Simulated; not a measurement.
Molecular dynamics of Li₂ZrO₃

Input file:

```yaml
accuracy: low
crystal:
  lattice:
    - [2.79175, -4.661209, 0.0]
    - [2.79175, 4.661209, 0.0]
    - [-2.138705, 0.0, 5.163801]
  atoms:
    - { symbol: Li, position: [0.267, 0.733, 0.25] }
    - { symbol: Li, position: [0.733, 0.267, 0.75] }
    - { symbol: Li, position: [0.5805, 0.4195, 0.25] }
    - { symbol: Li, position: [0.4195, 0.5805, 0.75] }
    - { symbol: Zr, position: [0.9081, 0.0919, 0.25] }
    - { symbol: Zr, position: [0.0919, 0.9081, 0.75] }
    - { symbol: O, position: [0.0, 0.5, 0.5] }
    - { symbol: O, position: [0.5, 0.0, 0.0] }
    - { symbol: O, position: [0.6762, 0.8394, 0.4779] }
    - { symbol: O, position: [0.1606, 0.3238, 0.0221] }
    - { symbol: O, position: [0.3238, 0.1606, 0.5221] }
    - { symbol: O, position: [0.8394, 0.6762, 0.9779] }
basis:
  ecutwfc: 420.0
kpoints:
  mp_grid: { grid: [2, 2, 2] }
hamiltonian:
  xc: pbe
scf:
  occupations: { method: fermi_dirac, width: 0.24 }
  lower_state_search: "off"
md:
  timestep: 0.75
  n_steps: 300
  ensemble: nvt_langevin
  temperature: 2800.0
  initial_velocities: maxwell_boltzmann
  seed: 250646
  friction: 0.005
```

Launched with:

```bash
$ dft run input.yaml --threads 1 --pin off --max-ram 3072MiB --backend cpu --events-out ev --progress --plain --runs-dir out
```

It starts from an unrelaxed structure (largest force component 1.55 eV/Å).

Output, in part (step lines):

```
md step     0: t =     0.00 fs  T =  2566.7 K  F+E_penalty+E_count = -12608.17284901 eV  E_kin = 3.981208 eV  (6 SCF iters)
md step     1: t =     0.75 fs  T =  2377.9 K  F+E_penalty+E_count = -12608.14732359 eV  E_kin = 3.688337 eV  (6 SCF iters)
md step     2: t =     1.50 fs  T =  2392.8 K  F+E_penalty+E_count = -12608.10865597 eV  E_kin = 3.711509 eV  (6 SCF iters)
md step     3: t =     2.25 fs  T =  2268.6 K  F+E_penalty+E_count = -12608.06027517 eV  E_kin = 3.518870 eV  (6 SCF iters)
md step     4: t =     3.00 fs  T =  2233.8 K  F+E_penalty+E_count = -12608.00391080 eV  E_kin = 3.464935 eV  (6 SCF iters)
md step     5: t =     3.75 fs  T =  2250.7 K  F+E_penalty+E_count = -12607.93767881 eV  E_kin = 3.491160 eV  (4 SCF iters)
md step     6: t =     4.50 fs  T =  2221.7 K  F+E_penalty+E_count = -12607.86134865 eV  E_kin = 3.446082 eV  (5 SCF iters)
md step     7: t =     5.25 fs  T =  2185.4 K  F+E_penalty+E_count = -12607.77461190 eV  E_kin = 3.389791 eV  (4 SCF iters)
[... lines left out ...]
md step   299: t =   224.25 fs  T =  2633.6 K  F+E_penalty+E_count = -12604.29457998 eV  E_kin = 4.084962 eV  (6 SCF iters)
md step   300: t =   225.00 fs  T =  2752.1 K  F+E_penalty+E_count = -12604.40269588 eV  E_kin = 4.268789 eV  (9 SCF iters)
```

The steps, from the saved trajectory:

```csv
time (fs),T (K),potential energy less start (eV)
0.0,2567,0.000
7.5,1946,0.712
15.0,1686,1.805
22.5,1357,2.569
30.0,1096,2.757
37.5,1534,1.987
45.0,2154,1.422
52.5,1863,1.810
60.0,1466,2.196
67.5,1968,2.070
75.0,1509,2.858
82.5,2204,1.818
90.0,2818,1.261
97.5,2431,2.054
105.0,2459,2.741
112.5,3100,2.003
120.0,3476,1.813
127.5,2594,2.518
135.0,3279,2.781
142.5,3083,3.317
150.0,3032,3.554
157.5,2469,4.336
165.0,2366,4.494
172.5,2699,4.614
180.0,3194,4.069
187.5,3177,4.081
195.0,3655,2.931
202.5,4107,2.267
210.0,3541,2.681
217.5,2718,3.643
225.0,2752,3.770
```

All steps were run. A run of 0.23 ps of so small a system gives no equilibrium averages. Limits of this set-up: coarse k mesh, low accuracy level.

Mean squared displacements from the first frame to the last, about the centre of mass: Li 0.20 Å², Zr 0.07 Å², O 0.14 Å².

Last frame:

```xyz
12
Lattice="2.7917 -4.6612 0.0000 2.7917 4.6612 0.0000 -2.1387 0.0000 5.1638" Properties=species:S:1:pos:R:3
Li 1.440 2.841 0.912
Li 0.667 -1.337 4.098
Li 1.709 0.111 0.568
Li 0.351 1.656 3.386
Zr 1.628 -3.265 1.349
Zr 0.649 4.493 3.487
O -0.451 3.137 2.581
O 0.996 -1.601 -0.678
O 2.733 1.585 2.635
O 0.503 1.677 0.262
O -0.502 0.217 2.472
O 1.582 0.061 5.103
```

The run took 3.8 min on 1 thread of AMD EPYC 9R45 96-Core Processor (Zen 5), on a shared host, peak memory 0.53 GiB.
